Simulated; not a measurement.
# BGePH (doublet): from Hartree-Fock to the top rungs at distance Ge2–H4 = 3.430 Å, cc-pVDZ, part 2 of 2

Gaussian basis; cc-pVDZ, core rule «outside noble gas», up to 20 orbitals frozen. Earlier steps stand in the parts before.

## (8) CCSDT(Q) on UHF

in.yaml

```yaml
crystal:
  periodic: [false, false, false]
  atoms:
    - {symbol: B, position_ang: [0.000000, -1.263228, -0.806805]}
    - {symbol: Ge, position_ang: [0.000000, 0.016924, 0.784936]}
    - {symbol: P, position_ang: [0.000000, 0.289221, -1.590872]}
    - {symbol: H, position_ang: [0.000000, 3.441811, 0.972158]}
basis:
  gaussian: {orbitals: cc-pVDZ}
magnetization: {spin_polarized: true, initial_magnetization: 1}
correlation: {method: ccsdt_q, electrons: outside_noble_gas}
```

Run with:

```
> dft run in.yaml --threads 1 --pin off --events-out ev --progress --plain --max-ram 2393MiB
```

The log of the run, cut to the lines that bear on the results:

```text
Functional definition: HF
  name "HF"
  cite "Fock, Z. Phys. 61, 126 (1930) doi:10.1007/BF01340294"
  parent pbe
[...]
1245 factors; integrals over basis functions are off by at most 1.7e-7 eV
[...]
mean field -66427.81088208 eV, -2441.1770235290 hartree, gradient 2.7e-6 eV, S^2 1.316681; 25 other end points of the search recorded, 0 dependent functions left out
determinant -66427.81088208 eV, -2441.1770235290 hartree, with singles and doubles -66435.41225857 eV, -2441.4563689627 hartree
determinant -66427.77270300 eV, -2441.1756204739 hartree, with singles and doubles -66435.39537344 eV, -2441.4557484455 hartree
determinant -66427.27784854 eV, -2441.1574349077 hartree, with singles and doubles -66434.50923141 eV, -2441.4231833265 hartree
determinant -66426.49758443 eV, -2441.1287607307 hartree, with singles and doubles -66433.99057846 eV, -2441.4041231821 hartree
[...]
determinant -66427.81088208 eV, -2441.1770235290 hartree, with singles and doubles -66435.46724789 eV, -2441.4583897828 hartree
determinant -66427.77270300 eV, -2441.1756204739 hartree, with singles and doubles -66435.45772294 eV, -2441.4580397474 hartree
determinant -66427.58914195 eV, -2441.1688747295 hartree, with singles and doubles -66435.49047098 eV, -2441.4592432158 hartree
20 core orbitals not correlated: weight in the atoms' cores, before any rotation towards them, 1.000 or more for the frozen orbitals, at most 0.000 for the correlated occupied ones
reference -66427.81088208 eV, -2441.1770235290 hartree; 7, 6 occupied and 37, 38 virtual orbitals, 1245 factors
second order -6.71462000 eV of doubles, -0.00000000 eV of singles
cycle   1  -7.04756207 eV  change   -3.3e-1 eV  update   1.3e-1
[...]
cycle  33  -8.24470513 eV  change   -1.1e-8 eV  update   5.3e-7
perturbative correction -0.06836763 eV, -0.0025124639 hartree
Total energy: -66436.12395484 eV, -2441.4825233182 hartree
```

Wall time 2.9 min (1 thread of AMD EPYC 7R43, shared host); peak memory 0.68 GiB.

From the report: ⟨S²⟩ of the determinant 1.317 (pure doublet: 0.75); correlation -8.3131 eV; T1 0.091; largest double amplitude 0.11. The determinant is far from a pure spin state, so its energy mixes those of several spin states (harmless only where they are near-degenerate, as at dissociation).

## (9) CASSCF and MRCISD+Q, 3 electrons in 3 orbitals

Edit in.yaml of step 8 so:

```diff
@@ -9,3 +9,3 @@
   gaussian: {orbitals: cc-pVDZ}
-magnetization: {spin_polarized: true, initial_magnetization: 1}
-correlation: {method: ccsdt_q, electrons: outside_noble_gas}
+magnetization: {spin_polarized: false, initial_magnetization: 1}
+correlation: {method: fic_mrcisd_q, electrons: outside_noble_gas, active_space: {window: {electrons: 3, orbitals: 3}}}
```

Launched as before.

The log of the run, cut to the lines that bear on the results:

```text
Functional definition: HF
  name "HF"
  cite "Fock, Z. Phys. 61, 126 (1930) doi:10.1007/BF01340294"
  parent pbe
[...]
699 factors; integrals over basis functions are off by at most 8.0e-4 eV
[...]
mean field -66427.58831214 eV, -2441.1688442347 hartree, gradient 4.1e-6 eV, S^2 0.750000; 1 other end points of the search recorded, 0 dependent functions left out
reference -66427.58831214 eV, -2441.1688442347 hartree; 27, 26 occupied and 37, 38 virtual orbitals, 699 factors
state -66428.25295888 eV, -2441.1932695519 hartree
contracted CI cycle   1: correlation 0.00000000 eV, 0.0000000000 hartree, residual 1.80e1 eV
contracted CI cycle   2: correlation -6.24081233 eV, -0.2293456229 hartree, residual 3.48e0 eV
contracted CI cycle   3: correlation -6.51306538 eV, -0.2393507379 hartree, residual 9.50e-1 eV
contracted CI cycle   4: correlation -6.53355308 eV, -0.2401036469 hartree, residual 3.07e-1 eV
contracted CI cycle   5: correlation -6.53602859 eV, -0.2401946204 hartree, residual 1.13e-1 eV
contracted CI cycle   6: correlation -6.53638245 eV, -0.2402076245 hartree, residual 4.19e-2 eV
contracted CI cycle   7: correlation -6.53643460 eV, -0.2402095408 hartree, residual 1.71e-2 eV
contracted CI cycle   8: correlation -6.53644291 eV, -0.2402098465 hartree, residual 6.94e-3 eV
contracted CI cycle   9: correlation -6.53644434 eV, -0.2402098989 hartree, residual 2.97e-3 eV
contracted CI cycle  10: correlation -6.53644457 eV, -0.2402099074 hartree, residual 1.18e-3 eV
state -66428.25295888 eV, -2441.1932695519 hartree; corrected -66435.80823482 eV, -2441.4709208213 hartree
Total energy: -66435.80823482 eV, -2441.4709208213 hartree
```

Wall time 5 s (1 thread of AMD EPYC 7R43, shared host).

From the report: 9 determinants; active occupations 1.88, 1.00, 0.12.

## (10) CASSCF and NEVPT2, 3 electrons in 3 orbitals

Edit in.yaml of step 9 so:

```diff
@@ -10,2 +10,2 @@
 magnetization: {spin_polarized: false, initial_magnetization: 1}
-correlation: {method: fic_mrcisd_q, electrons: outside_noble_gas, active_space: {window: {electrons: 3, orbitals: 3}}}
+correlation: {method: sc_nevpt2, electrons: outside_noble_gas, active_space: {window: {electrons: 3, orbitals: 3}}}
```

Same command.

The log of the run:

```text
Functional definition: HF
  name "HF"
  cite "Fock, Z. Phys. 61, 126 (1930) doi:10.1007/BF01340294"
  parent pbe
  exchange = exact_x
  correlation = 0
699 factors; integrals over basis functions are off by at most 8.0e-4 eV
mean field evaluation 1: about -66423.4058 eV, gradient 1.3e1 eV
mean field evaluation 2: about -66423.4412 eV, gradient 1.4e1 eV
mean field evaluation 4: about -66426.7075 eV, gradient 5.9e0 eV
mean field evaluation 8: about -66427.5639 eV, gradient 1.2e0 eV
mean field evaluation 16: about -66416.6113 eV, gradient 1.8e1 eV
mean field evaluation 32: about -66427.5882 eV, gradient 7.6e-2 eV
mean field -66427.58831214 eV, -2441.1688442347 hartree, gradient 4.1e-6 eV, S^2 0.750000; 1 other end points of the search recorded, 0 dependent functions left out
reference -66427.58831214 eV, -2441.1688442347 hartree; 27, 26 occupied and 37, 38 virtual orbitals, 699 factors
state -66428.25295888 eV, -2441.1932695519 hartree
state -66428.25295888 eV, -2441.1932695519 hartree; corrected -66434.89829641 eV, -2441.4374812016 hartree
Total energy: -66434.89829641 eV, -2441.4374812016 hartree
```

It took 4.2 s on 1 thread of AMD EPYC 7R43, shared host.

From the report: 9 determinants; active occupations 1.88, 1.00, 0.12.

## (11) CASSCF and MRCISD+Q, 9 electrons in 9 orbitals

Edit in.yaml of step 10 so:

```diff
@@ -10,2 +10,2 @@
 magnetization: {spin_polarized: false, initial_magnetization: 1}
-correlation: {method: sc_nevpt2, electrons: outside_noble_gas, active_space: {window: {electrons: 3, orbitals: 3}}}
+correlation: {method: fic_mrcisd_q, electrons: outside_noble_gas, active_space: {window: {electrons: 9, orbitals: 9}}}
```

Same command.

The log of the run, cut to the lines that bear on the results:

```text
Functional definition: HF
  name "HF"
  cite "Fock, Z. Phys. 61, 126 (1930) doi:10.1007/BF01340294"
  parent pbe
[...]
699 factors; integrals over basis functions are off by at most 8.0e-4 eV
[...]
mean field -66427.58831214 eV, -2441.1688442347 hartree, gradient 4.1e-6 eV, S^2 0.750000; 1 other end points of the search recorded, 0 dependent functions left out
reference -66427.58831214 eV, -2441.1688442347 hartree; 27, 26 occupied and 37, 38 virtual orbitals, 699 factors
state -66429.96699463 eV, -2441.2562592039 hartree
contracted CI cycle   1: correlation 0.00000000 eV, 0.0000000000 hartree, residual 1.62e1 eV
contracted CI cycle   2: correlation -5.09529902 eV, -0.1872487853 hartree, residual 3.50e0 eV
contracted CI cycle   3: correlation -5.34878475 eV, -0.1965642139 hartree, residual 9.65e-1 eV
[...]
contracted CI cycle   3: correlation -5.35063526 eV, -0.1966322192 hartree, residual 8.72e-1 eV
contracted CI cycle   4: correlation -5.36765624 eV, -0.1972577285 hartree, residual 2.81e-1 eV
contracted CI cycle   5: correlation -5.36945780 eV, -0.1973239345 hartree, residual 9.67e-2 eV
contracted CI cycle   6: correlation -5.36967384 eV, -0.1973318738 hartree, residual 3.45e-2 eV
contracted CI cycle   7: correlation -5.36969973 eV, -0.1973328253 hartree, residual 1.23e-2 eV
contracted CI cycle   8: correlation -5.36970280 eV, -0.1973329382 hartree, residual 4.21e-3 eV
contracted CI cycle   9: correlation -5.36970318 eV, -0.1973329520 hartree, residual 1.46e-3 eV
state -66429.96422108 eV, -2441.2561572777 hartree; corrected -66435.98840177 eV, -2441.4775418349 hartree
state -66429.96699463 eV, -2441.2562592039 hartree; corrected -66436.01557694 eV, -2441.4785405037 hartree
the orbitals are reached from a further start. From the first start the search ends at -66429.96392917 eV, -2441.2561465503 hartree
Total energy: -66436.01557694 eV, -2441.4785405037 hartree
```

Wall time 32 s (1 thread of AMD EPYC 7R43, shared host); peak memory 0.38 GiB.

From the report: 7,920 determinants; active occupations 1.98, 1.96, 1.93, 1.89, 1.00, 0.11, 0.06, 0.04, 0.03.

## (12) CASSCF and NEVPT2, 9 electrons in 9 orbitals

Edit in.yaml of step 11 so:

```diff
@@ -10,2 +10,2 @@
 magnetization: {spin_polarized: false, initial_magnetization: 1}
-correlation: {method: fic_mrcisd_q, electrons: outside_noble_gas, active_space: {window: {electrons: 9, orbitals: 9}}}
+correlation: {method: sc_nevpt2, electrons: outside_noble_gas, active_space: {window: {electrons: 9, orbitals: 9}}}
```

Same command.

The log of the run, cut to the lines that bear on the results:

```text
Functional definition: HF
  name "HF"
  cite "Fock, Z. Phys. 61, 126 (1930) doi:10.1007/BF01340294"
  parent pbe
[...]
699 factors; integrals over basis functions are off by at most 8.0e-4 eV
[...]
mean field -66427.58831214 eV, -2441.1688442347 hartree, gradient 4.1e-6 eV, S^2 0.750000; 1 other end points of the search recorded, 0 dependent functions left out
reference -66427.58831214 eV, -2441.1688442347 hartree; 27, 26 occupied and 37, 38 virtual orbitals, 699 factors
state -66429.96699463 eV, -2441.2562592039 hartree
state -66429.96699463 eV, -2441.2562592039 hartree; corrected -66434.78910619 eV, -2441.4334685351 hartree
state -66429.96422108 eV, -2441.2561572777 hartree
state -66429.96422108 eV, -2441.2561572777 hartree; corrected -66434.88824443 eV, -2441.4371117980 hartree
state -66429.96422108 eV, -2441.2561572777 hartree; corrected -66434.88824443 eV, -2441.4371117980 hartree
WARN: the results are in doubt because another end's mean lies 0.003 eV lower, and its corrected mean 0.099 eV higher
Total energy: -66434.88824443 eV, -2441.4371117980 hartree
In doubt: another end's mean lies 0.003 eV lower, and its corrected mean 0.099 eV higher
```

Wall time 27 s (1 thread of AMD EPYC 7R43, shared host).

From the report: 7,920 determinants; active occupations 1.97, 1.95, 1.93, 1.90, 1.00, 0.11, 0.06, 0.05, 0.04. The program marks this result as in doubt; its last lines say why.

## (13) The ladder

No level here is safe as a reference; RCCSDT(Q) serves as a yardstick only. Rows without a time come out of other runs: HF, MP2 and CCSD of CCSD(T), CCSDT of CCSDT(Q), CASSCF and MRCISD of the multireference runs.

```csv
method,energy from the lowest RHF (meV),from RCCSDT(Q) (meV),time
RHF,0.0,+8525.2,
UHF,-222.5,+8302.7,
RMP2,-7258.9,+1266.3,
UMP2,-6937.1,+1588.1,
CISD,-6952.5,+1572.7,7 s
RCCSD,-7902.7,+622.5,
UCCSD,-7878.8,+646.4,
RCCSD(T),-8449.0,+76.2,39 s
UCCSD(T),-8396.4,+128.8,61 s
BCCD(T),-8454.4,+70.8,21 s
RCCSDT,-8470.2,+55.0,
UCCSDT,-8467.3,+57.9,
RCCSDT(Q),-8525.2,0,2 min
UCCSDT(Q),-8535.6,-10.4,2.9 min
CASSCF pair,-664.6,+7860.6,
NEVPT2 pair,-7310.0,+1215.2,4.2 s
MRCISD pair,-7201.1,+1324.1,
MRCISD+Q pair,-8219.9,+305.3,5 s
CASSCF frontier,-2378.7,+6146.5,
MRCISD frontier,-7751.9,+773.3,
MRCISD+Q frontier,-8427.3,+97.9,32 s
```

Among the levels timed on like hardware and quicker than the yardstick, those that no quicker one beats, quickest first: NEVPT2 pair (4.2 s, +1215.2 meV); MRCISD+Q pair (5 s, +305.3 meV); BCCD(T) (21 s, +70.8 meV).


## (14) What came out

The summary covers parts 1 to 2.

| quantity | value |
| --- | --- |
| RCCSDT(Q) below the RHF energy | -8.5252 eV |
| RMP2 from RCCSDT(Q) | +1266.3 meV |
| UMP2 from RCCSDT(Q) | +1588.1 meV |
| RCCSD from RCCSDT(Q) | +622.5 meV |
| RCCSD(T) from RCCSDT(Q) | +76.2 meV |
| UCCSD(T) from RCCSDT(Q) | +128.8 meV |
| UCCSDT(Q) from RCCSDT(Q) | -10.4 meV |
| NEVPT2 pair from RCCSDT(Q) | +1215.2 meV |
| MRCISD+Q pair from RCCSDT(Q) | +305.3 meV |
| MRCISD+Q frontier from RCCSDT(Q) | +97.9 meV |
| T1 diagnostic | 0.025 |

**Reading.** RCCSD(T) misses by +76.2 meV, 0.9 % of the correlation energy. CCSD(T) misses by +76.2 meV on the restricted determinant and by +128.8 meV on the unrestricted one; the two need not hold the same state or core. Warnings: spin contamination.
